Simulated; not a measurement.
# SrTiO3: the cell at several levels of theory, part 3 of 3

Plane waves. Earlier steps stand in the parts before.

**4. Relaxation with PBEsol**

It starts from the cell of step 2.

input.yaml

```yaml
crystal:
  lattice:
    - [-2.7776488016, 2.7776488016, 3.9464071333]
    - [2.7776488016, -2.7776488016, 3.9464071333]
    - [2.7776488016, 2.7776488016, -3.9464071333]
  atoms:
    - { symbol: Sr, position: [0.75, 0.25, 0.5] }
    - { symbol: Sr, position: [0.25, 0.75, 0.5] }
    - { symbol: Ti, position: [0.0, 0.0, 0.0] }
    - { symbol: Ti, position: [0.5, 0.5, 0.0] }
    - { symbol: O, position: [0.2282666923, 0.7282666923, 0.9565333846] }
    - { symbol: O, position: [0.7282666923, 0.7717333077, 0.5] }
    - { symbol: O, position: [0.2717333077, 0.2282666923, 0.5] }
    - { symbol: O, position: [0.75, 0.75, 0.0] }
    - { symbol: O, position: [0.7717333077, 0.2717333077, 0.0434666154] }
    - { symbol: O, position: [0.25, 0.25, 0.0] }
kpoints:
  mp_grid: { grid: [6, 6, 6] }
hamiltonian:
  xc: pbesol
scf:
  occupations: { method: fermi_dirac, width: 0.02 }
relax:
  f_tol: 0.005
  cell: {}
```

The run is started by

```bash
$ dft run input.yaml --threads 4 --pin off --max-ram 6451MiB --backend cpu --events-out ev --progress --plain --runs-dir out
```

Log:

```text
Warning: RAYON_NUM_THREADS=4 ignored (pool sized by the plan → 4); use --threads N
Engine: dft, aarch64-unknown-linux-gnu
Pseudopotentials: kind: paw
Pseudopotential: Sr, paw, valence charge 10, recommended cutoff 420 eV (normal), Sr.paw
Pseudopotential: Ti, paw, valence charge 12, recommended cutoff 420 eV (normal), Ti.paw
Pseudopotential: O, paw, valence charge 6, recommended cutoff 420 eV (normal), O.paw
Functional definition: PBEsol
  exchange = pbesol_x
  correlation = pbesol_c
Crystal: 10 atoms, lattice volume = 121.791 Å³
Basis set: ecut = 420 eV, 2421 PW (Γ), exchange–correlation on 80×80×80 points (8 copies of the dense FFT grid, shifted against one another)
Bands: 50, of which v1, the nominal top of the filled ones, is band 40 counted from 1 (39 counted from 0)
Symmetry: 16 space group operations
Space group: I4/mcm (ITA 140), of the structure as read, at distance tolerance 5.0e-5 Å
k-points: 30 of 216
Non-local potential: Sr, projectors of the file, l = 0: 3, l = 1: 2, l = 2: 2
Non-local potential: Ti, projectors of the file, l = 0: 3, l = 1: 2, l = 2: 3, l = 3: 1
Non-local potential: O, projectors of the file, l = 0: 2, l = 1: 2, l = 2: 1
PAW form: soft (Blöchl's): semilocal exchange-correlation on the pseudo side does not see the compensation charge
PAW frozen core: Sr, regenerated for the run's functional, and the local potential with it (the file was generated under x = pbe(κ = 0.804, μ = 0.2195149727645171), c = pbe(β = 0.06672455060314922))
PAW frozen core: Ti, regenerated for the run's functional, and the local potential with it (the file was generated under x = pbe(κ = 0.804, μ = 0.2195149727645171), c = pbe(β = 0.06672455060314922))
PAW frozen core: O, regenerated for the run's functional, and the local potential with it (the file was generated under x = pbe(κ = 0.804, μ = 0.2195149727645171), c = pbe(β = 0.06672455060314922))
PAW one-centre angular grid: Sr, 110 points (default); XC on 64 Gauss nodes
PAW one-centre angular grid: Ti, 590 points (default); XC on 64 Gauss nodes
PAW one-centre angular grid: O, 110 points (default); XC on 64 Gauss nodes
Initial density: superposition of atomic densities (neutral atoms: chi_scale 0, normalization atom), corrected by the library's trained network
Initial wavefunctions: pseudopotential atomic-orbital guess
Functional: x = pbesol(κ = 0.804, μ = 0.12345679012345678), c = pbesol(β = 0.046)
SCF iter   1: F=—  HF=-15314.485342 eV  |F-HF|=—  |Δ(HF+E_count)|=         —  Δρ=1.72e-2  dr2=3.12e-1  ethr=1.77e-3  ⟨swp⟩=7.9  Hψ=6938  notcnv=0  defer=6
preconditioner: auto → Resta (q_TF=auto, 2.544 Å⁻¹)  ε∞=5.8  [insulator: Δε(μ)=1.686 eV  Ē_g=11.883 eV  σ=0.020 eV  W_gap=1.00  n_scr=26 (ndim 8)  ℏωp=26.1 eV  f_vac=0.000  D(μ)=0.00/eV (n_scr^D=0)  ε∞_Penn≈5.8]
SCF iter   2: F=—  HF=-15314.423036 eV  |F-HF|=—  |Δ(HF+E_count)|=   6.23e-2  Δρ=4.25e-3  dr2=2.55e-2  ethr=3.91e-4  ⟨swp⟩=2.0  Hψ=2492  notcnv=0  defer=79
SCF iter   3: F=—  HF=-15314.419174 eV  |F-HF|=—  |Δ(HF+E_count)|=   3.86e-3  Δρ=1.33e-3  dr2=2.33e-3  ethr=3.19e-5  ⟨swp⟩=2.2  Hψ=2182  notcnv=0  defer=79
SCF iter   4: F=—  HF=-15314.418922 eV  |F-HF|=—  |Δ(HF+E_count)|=   2.52e-4  Δρ=1.39e-4  dr2=1.23e-5  ethr=2.91e-6  ⟨swp⟩=2.0  Hψ=1667  notcnv=0  defer=79
SCF iter   5: F=—  HF=-15314.418923 eV  |F-HF|=—  |Δ(HF+E_count)|=   8.13e-7  Δρ=3.25e-5  dr2=9.48e-7  ethr=1.54e-8  ⟨swp⟩=2.0  Hψ=2329  notcnv=0  defer=79
SCF iter   6: F=—  HF=-15314.418924 eV  |F-HF|=—  |Δ(HF+E_count)|=   1.09e-6  Δρ=1.04e-5  dr2=1.23e-7  ethr=1.25e-10  ⟨swp⟩=5.0  Hψ=5708  notcnv=0
SCF iter   7: F=-15314.418924 eV  HF=-15314.418924 eV  |F-HF|=6.00e-11  |Δ(HF+E_count)|=   4.54e-8  Δρ=3.52e-6  dr2=1.50e-8  ethr=1.25e-10  ⟨swp⟩=4.6  Hψ=4646  notcnv=0
SCF 1 converged in 7 iterations: F = -15314.418924 eV  dr2 = 1.50e-8
relax step   1: F+E_penalty+E_count = -15314.41892408 eV  Δ(F+E_penalty+E_count) = +0.000e0 eV  max|allowed force component| = 6.072e-3 eV/Å  Δτ_max = 0.0000 Å  P = -6.015 GPa  Ω = 121.791 Å³  (7 SCF iters, dr2 threshold 1.00e-7 eV, accepted)
Crystal: 10 atoms, lattice volume = 117.806 Å³
Basis set: ecut = 420 eV, 2277 PW (Γ), exchange–correlation on 80×80×80 points (8 copies of the dense FFT grid, shifted against one another)
Initial density: handed on by an earlier stage of this run
Initial wavefunctions: those handed on with the density
iter 1 solved again at ethr=1.71e-5 eV; its pass at ethr=3.10e-3 eV (dr2=1.37e-2 eV) is discarded
SCF iter   1: F=—  HF=-15314.515652 eV  |F-HF|=—  |Δ(HF+E_count)|=         —  Δρ=4.04e-3  dr2=1.41e-2  ethr=1.71e-5  ⟨swp⟩=3.4  Hψ=6843  notcnv=0
preconditioner: auto → Resta (q_TF=auto, 2.558 Å⁻¹)  ε∞=5.7  [insulator: Δε(μ)=1.992 eV  Ē_g=12.196 eV  σ=0.020 eV  W_gap=1.00  n_scr=26 (ndim 8)  ℏωp=26.5 eV  f_vac=0.000  D(μ)=0.00/eV (n_scr^D=0)  ε∞_Penn≈5.7]
SCF iter   2: F=—  HF=-15314.513185 eV  |F-HF|=—  |Δ(HF+E_count)|=   2.47e-3  Δρ=1.38e-3  dr2=1.73e-3  ethr=1.71e-5  ⟨swp⟩=2.1  Hψ=2345  notcnv=0
SCF iter   3: F=—  HF=-15314.513079 eV  |F-HF|=—  |Δ(HF+E_count)|=   1.06e-4  Δρ=4.52e-4  dr2=2.10e-4  ethr=2.16e-6  ⟨swp⟩=1.9  Hψ=1664  notcnv=0
SCF iter   4: F=—  HF=-15314.513095 eV  |F-HF|=—  |Δ(HF+E_count)|=   1.60e-5  Δρ=7.90e-5  dr2=4.51e-6  ethr=2.63e-7  ⟨swp⟩=2.9  Hψ=2663  notcnv=0
iter 5 did not close the SCF: its close was put off for the readings that it lacked (scf_convergence_deferred on its scf_iter line)
SCF iter   5: F=-15314.513098 eV  HF=-15314.513098 eV  |F-HF|=2.58e-8  |Δ(HF+E_count)|=   2.11e-6  Δρ=1.55e-5  dr2=1.88e-7  ethr=5.63e-9  ⟨swp⟩=2.0  Hψ=2251  notcnv=0
SCF iter   6: F=-15314.513098 eV  HF=-15314.513098 eV  |F-HF|=6.93e-10  |Δ(HF+E_count)|=   4.14e-8  Δρ=2.87e-6  dr2=9.35e-9  ethr=2.35e-10  ⟨swp⟩=2.0  Hψ=5215  notcnv=0
SCF 2 converged in 6 iterations: F = -15314.513098 eV  dr2 = 9.35e-9
relax step   2: F+E_penalty+E_count = -15314.51309764 eV  Δ(F+E_penalty+E_count) = -9.417e-2 eV  max|allowed force component| = 4.440e-3 eV/Å  Δτ_max = 0.0111 Å  P = -0.142 GPa  Ω = 117.806 Å³  energy of the carried Pulay correction = +1.562e-2 eV  (6 SCF iters, dr2 threshold 1.00e-6 eV, accepted)
Crystal: 10 atoms, lattice volume = 117.703 Å³
iter 1 solved again at ethr=2.30e-8 eV; its pass at ethr=3.10e-3 eV (dr2=1.84e-5 eV) is discarded
SCF iter   1: F=—  HF=-15314.513607 eV  |F-HF|=—  |Δ(HF+E_count)|=         —  Δρ=1.55e-4  dr2=1.72e-5  ethr=2.30e-8  ⟨swp⟩=2.2  Hψ=6452  notcnv=0
preconditioner: auto → Resta (q_TF=auto, 2.558 Å⁻¹)  ε∞=5.7  [insulator: Δε(μ)=1.959 eV  Ē_g=12.179 eV  σ=0.020 eV  W_gap=1.00  n_scr=26 (ndim 8)  ℏωp=26.5 eV  f_vac=0.000  D(μ)=0.00/eV (n_scr^D=0)  ε∞_Penn≈5.7]
SCF iter   2: F=—  HF=-15314.513598 eV  |F-HF|=—  |Δ(HF+E_count)|=   8.90e-6  Δρ=7.47e-5  dr2=4.37e-6  ethr=2.15e-8  ⟨swp⟩=2.5  Hψ=2169  notcnv=0
SCF iter   3: F=—  HF=-15314.513598 eV  |F-HF|=—  |Δ(HF+E_count)|=   3.13e-8  Δρ=1.88e-5  dr2=3.77e-7  ethr=5.46e-9  ⟨swp⟩=1.8  Hψ=1537  notcnv=0
iter 4 did not close the SCF: its close was put off for the readings that it lacked (scf_convergence_deferred on its scf_iter line)
SCF iter   4: F=-15314.513598 eV  HF=-15314.513598 eV  |F-HF|=6.84e-10  |Δ(HF+E_count)|=   3.22e-9  Δρ=3.31e-6  dr2=1.00e-8  ethr=4.71e-10  ⟨swp⟩=2.0  Hψ=2000  notcnv=0
iter 5 did not close the SCF: its close was put off for the readings that it lacked (scf_convergence_deferred on its scf_iter line)
SCF iter   5: F=-15314.513598 eV  HF=-15314.513598 eV  |F-HF|=8.19e-11  |Δ(HF+E_count)|=   3.17e-9  Δρ=7.48e-7  dr2=4.50e-10  ethr=1.25e-11  ⟨swp⟩=2.2  Hψ=2316  notcnv=0
SCF iter   6: F=-15314.513598 eV  HF=-15314.513598 eV  |F-HF|=2.36e-11  |Δ(HF+E_count)|=  1.78e-10  Δρ=2.21e-7  dr2=5.22e-11  ethr=1.00e-12  ⟨swp⟩=1.9  Hψ=4002  notcnv=0
SCF 3 converged in 6 iterations: F = -15314.513598 eV  dr2 = 5.22e-11
relax step   3: F+E_penalty+E_count = -15314.51359823 eV  Δ(F+E_penalty+E_count) = -5.006e-4 eV  max|allowed force component| = 4.283e-3 eV/Å  Δτ_max = 0.0017 Å  P = +0.019 GPa  Ω = 117.703 Å³  energy of the carried Pulay correction = +1.603e-2 eV  (6 SCF iters, dr2 threshold 6.88e-8 eV, accepted)
[... 10 lines left out ...]
relax step   4: F+E_penalty+E_count = -15314.51375799 eV  Δ(F+E_penalty+E_count) = -1.598e-4 eV  max|allowed force component| = 3.177e-3 eV/Å  Δτ_max = 0.0028 Å  P = +0.049 GPa  Ω = 117.677 Å³  energy of the carried Pulay correction = +1.614e-2 eV  (6 SCF iters, accepted)
[... 11 lines left out ...]
relax step   5: F+E_penalty+E_count = -15314.51375105 eV  Δ(F+E_penalty+E_count) = +6.937e-6 eV  max|allowed force component| = 3.983e-4 eV/Å  Δτ_max = 0.0054 Å  P = -0.000 GPa  Ω = 117.693 Å³  energy of the carried Pulay correction = +1.607e-2 eV  (6 SCF iters, dr2 threshold 8.86e-9 eV, accepted)
[... 10 lines left out ...]
relax step   6: F+E_penalty+E_count = -15314.50031226 eV  Δ(F+E_penalty+E_count) = +1.344e-2 eV  max|allowed force component| = 3.059e-4 eV/Å  Δτ_max = 0.0000 Å  P = -0.205 GPa  Ω = 117.693 Å³  stress off target by 2.10e-1 GPa  SCF on the basis re-selected at this cell (its energy is not comparable with the rows above)  (6 SCF iters)
[... 13 lines left out ...]
relax step   7: F+E_penalty+E_count = -15314.50091973 eV  Δ(F+E_penalty+E_count) = -6.075e-4 eV  max|allowed force component| = 1.472e-4 eV/Å  Δτ_max = 0.0016 Å  P = -0.002 GPa  Ω = 117.563 Å³  energy of the carried Pulay correction = +5.206e-4 eV  (6 SCF iters, dr2 threshold 1.10e-7 eV, accepted)
iter 1 solved again at ethr=5.26e-7 eV; its pass at ethr=3.10e-3 eV (dr2=4.21e-4 eV) is discarded
SCF iter   1: F=—  HF=-15314.500278 eV  |F-HF|=—  |Δ(HF+E_count)|=         —  Δρ=1.33e-5  dr2=5.50e-8  ethr=5.26e-7  ⟨swp⟩=4.2  Hψ=11051  notcnv=0
eigensolver tolerance schedule: the retry pair's looser diagonalisation over-reported the residual by 7638.35 of it (diagonalisation noise at an unbounded share of the residual, at the tolerance the schedule requests for it); recorded, not acted on — ethr = c·dr2/N_el stays at c = 1.0e-1
preconditioner: auto → Resta (q_TF=auto, 2.559 Å⁻¹)  ε∞=5.7  [insulator: Δε(μ)=1.968 eV  Ē_g=12.179 eV  σ=0.020 eV  W_gap=1.00  n_scr=26 (ndim 8)  ℏωp=26.5 eV  f_vac=0.000  D(μ)=0.00/eV (n_scr^D=0)  ε∞_Penn≈5.7]
SCF iter   2: F=—  HF=-15314.500266 eV  |F-HF|=—  |Δ(HF+E_count)|=   1.23e-5  Δρ=6.33e-6  dr2=1.40e-8  ethr=6.88e-11  ⟨swp⟩=4.0  Hψ=3902  notcnv=0
SCF iter   3: F=—  HF=-15314.500266 eV  |F-HF|=—  |Δ(HF+E_count)|=   4.73e-9  Δρ=3.41e-6  dr2=3.26e-9  ethr=1.75e-11  ⟨swp⟩=2.4  Hψ=2080  notcnv=0
iter 4 did not close the SCF: its close was put off for the readings that it lacked (scf_convergence_deferred on its scf_iter line)
SCF iter   4: F=-15314.500266 eV  HF=-15314.500266 eV  |F-HF|=3.64e-11  |Δ(HF+E_count)|=   2.27e-9  Δρ=2.41e-7  dr2=5.62e-11  ethr=4.08e-12  ⟨swp⟩=2.0  Hψ=2098  notcnv=0
iter 5 did not close the SCF: its close was put off for the readings that it lacked (scf_convergence_deferred on its scf_iter line)
SCF iter   5: F=-15314.500266 eV  HF=-15314.500266 eV  |F-HF|=3.64e-12  |Δ(HF+E_count)|=  5.46e-12  Δρ=4.49e-8  dr2=3.92e-12  ethr=1.00e-12  ⟨swp⟩=1.0  Hψ=1501  notcnv=0
iter 6 did not close the SCF: its close was put off for the readings that it lacked (scf_convergence_deferred on its scf_iter line)
SCF iter   6: F=-15314.500266 eV  HF=-15314.500266 eV  |F-HF|=1.82e-12  |Δ(HF+E_count)|=    0.00e0  Δρ=2.01e-8  dr2=6.28e-13  ethr=1.00e-12  ⟨swp⟩=1.0  Hψ=1500  notcnv=0
iter 7 did not close the SCF: its close was put off for the readings that it lacked (scf_convergence_deferred on its scf_iter line)
SCF iter   7: F=-15314.500266 eV  HF=-15314.500266 eV  |F-HF|=3.64e-12  |Δ(HF+E_count)|=  3.64e-12  Δρ=9.60e-9  dr2=1.12e-13  ethr=1.00e-12  ⟨swp⟩=1.0  Hψ=1500  notcnv=0
SCF iter   8: F=-15314.500266 eV  HF=-15314.500266 eV  |F-HF|=3.64e-12  |Δ(HF+E_count)|=  1.82e-12  Δρ=2.14e-9  dr2=4.92e-15  ethr=1.00e-12  ⟨swp⟩=2.0  Hψ=3721  notcnv=0
SCF 8 converged in 8 iterations: F = -15314.500266 eV  dr2 = 4.92e-15
relax step   8: F+E_penalty+E_count = -15314.50026564 eV  Δ(F+E_penalty+E_count) = +6.541e-4 eV  max|allowed force component| = 1.421e-4 eV/Å  Δτ_max = 0.0000 Å  P = -0.007 GPa  Ω = 117.563 Å³  stress off target by 7.65e-3 GPa  SCF on the basis re-selected at this cell (its energy is not comparable with the rows above)  (8 SCF iters)
basis re-selected at this cell: Δ(F+E_penalty+E_count) = +6.541e-4 eV, ΔP = -0.004 GPa vs the last step (what re-selecting the basis moved, of the pressure what is left beyond the Pulay correction that the steps carried, after the strain that the cell walked since its last selection, with what the two solves' SCF thresholds leave and, on support functions, any second-order correction that the steps lacked; it is no measure of the basis error at this ecutwfc). This SCF's stress stands 7.65e-3 GPa from its target on what of the cell is left free (relax.cell.stress_tol is 5.00e-2 GPa) and its largest allowed force component is 1.42e-4 eV/Å (relax.f_tol is 5.00e-3 eV/Å): within both
SCF converged after 8 iterations
Free energy (F): -15314.500266 eV
Harris-Foulkes:  -15314.500266 eV  (|F-HF|=3.64e-12)
Internal energy: -15314.500266 eV  (E = F + TS)
E sigma→0 (E₀):  -15314.500266 eV
Fermi energy:    10.906099 eV
--- Per-component energies (eV) ---
  E_band       = -402.517973
  E_kinetic    = 2092.601568
  E_local      = -4709.899791  (includes V_loc(G=0)·N_el)
  E_nonlocal   = 703.141504
  E_hartree    = 1639.710708
  E_xc         = -982.183238
  E_vxc        = -1138.224436  (∫ρ·V_xc dr)
  E_paw        = -8242.349678  (= ΣΔE_a)
  E_vpaw       = -629.573249  (= ΣTr[D̂ρ^β])
  E_aug_tail   = 0.015017  (compensation charges beyond the density's cutoff)
  E_ewald      = -5816.295546
  E_core_change = 0.759191  (= ΣΔE_core)
  E_smearing   = -0.000000  (= −TS)
  E_closure    = -0.000000  (closes the sum)
  Σ components = -15314.500266   (vs F -15314.500266, Δ=0.00e0)
--- Forces (eV/Å), atoms counted from 1 ---
  atom   1  Sr     0.00000000     0.00000000     0.00000000
  atom   2  Sr     0.00000000     0.00000000     0.00000000
  atom   3  Ti    -0.00000000     0.00000000     0.00000000
  atom   4  Ti    -0.00000000    -0.00000000     0.00000000
  atom   5  O     -0.00014215    -0.00014215     0.00000000
  atom   6  O      0.00014215    -0.00014215     0.00000000
  atom   7  O     -0.00014215     0.00014215     0.00000000
  atom   8  O     -0.00000000     0.00000000     0.00000000
  atom   9  O      0.00014215     0.00014215    -0.00000000
  atom  10  O      0.00000000    -0.00000000     0.00000000
  max |Σ_I F_I| component: 3.32e-17 eV/Å
--- Stress (GPa, compression-positive) ---
       -0.006348       0.000000       0.000000
        0.000000      -0.006348      -0.000000
       -0.000000      -0.000000      -0.007648
  P = ⅓ Tr σ = -0.0068 GPa (-0.068 kbar)
--- Relaxed structure (6 steps of the walk, 6 accepted, 2 SCFs on fresh bases) ---
  F+E_penalty+E_count = -15314.50026564 eV   max|allowed force component| = 1.421e-4 eV/Å   (the final SCF, on the basis selected at the relaxed cell)
  cell:  # Å, volume = 117.5632 Å³
    - [-2.7436755866297124, 2.7436755866297124, 3.904323582316352]
    - [2.7436755866297124, -2.7436755866297124, 3.904323582316352]
    - [2.7436755866297124, 2.7436755866297124, -3.904323582316352]
  atoms:
    - { symbol: Sr, position: [0.75, 0.25, 0.5] }
    - { symbol: Sr, position: [0.25, 0.75, 0.5] }
    - { symbol: Ti, position: [1.9516545285728146e-20, 7.025956302862165e-20, 8.977610831434992e-20] }
    - { symbol: Ti, position: [0.5, 0.5, 8.977610831435004e-20] }
    - { symbol: O, position: [0.2254011689407824, 0.7254011689407822, 0.9508023378815648] }
    - { symbol: O, position: [0.7254011689407824, 0.7745988310592176, 0.5000000000000001] }
    - { symbol: O, position: [0.27459883105921756, 0.22540116894078244, 0.5000000000000001] }
    - { symbol: O, position: [0.75, 0.75, 8.977610831434998e-20] }
    - { symbol: O, position: [0.7745988310592176, 0.27459883105921756, 0.04919766211843518] }
    - { symbol: O, position: [0.25, 0.25, 8.977610831434994e-20] }
```

It took 16 s on 4 threads of Arm Neoverse V2, shared host; peak memory 0.56 GiB.

Ionic steps:

| step | energy change (meV/atom) | largest force (eV/Å) | pressure (GPa) | volume (Å³/atom) |
| --- | --- | --- | --- | --- |
| 1 | 0.0 | 0.0061 | -6.01 | 12.179 |
| 2 | -9.4 | 0.0044 | -0.14 | 11.781 |
| 3 | -9.5 | 0.0043 | 0.02 | 11.770 |
| 4 | -9.5 | 0.0032 | 0.05 | 11.768 |
| 5 | -9.5 | 0.0004 | 0.00 | 11.769 |
| 6 | -8.1 | 0.0003 | -0.21 | 11.769 |
| 7 | -8.2 | 0.0001 | 0.00 | 11.756 |
| 8 | -8.1 | 0.0001 | -0.01 | 11.756 |

Steps 6, 8 solve the same cell on a plane-wave basis chosen anew, so the energy can jump there without a move.

The table lists every geometry solved, with passes on a fresh basis, whose energies don't compare exactly with the rows above.

|  | before | after | change |
| --- | --- | --- | --- |
| a (Å) | 5.555 | 5.487 | -1.22 % |
| c (Å) | 7.893 | 7.809 | -1.07 % |
| volume (Å³/atom) | 12.179 | 11.756 | -3.47 % |
| shortest distance (Å) | 1.972 | 1.949 | -1.12 % |
| space group | I4/mcm | I4/mcm | same |

**5. All levels compared**

This closing draws on all 3 parts.

```
 level  a (Å)  c (Å)  volume (Å³/atom)  space group  SCF geometries
   PBE  5.555  7.893            12.179       I4/mcm               9
r2SCAN  5.518  7.827            11.915       I4/mcm               6
PBEsol  5.487  7.809            11.756       I4/mcm               8
```

The first relaxation changed the volume by +1.7 % from the start. PBEsol gives the smallest cell and PBE the largest; they differ by 3.6 % in volume, a mean of 1.2 % in length.
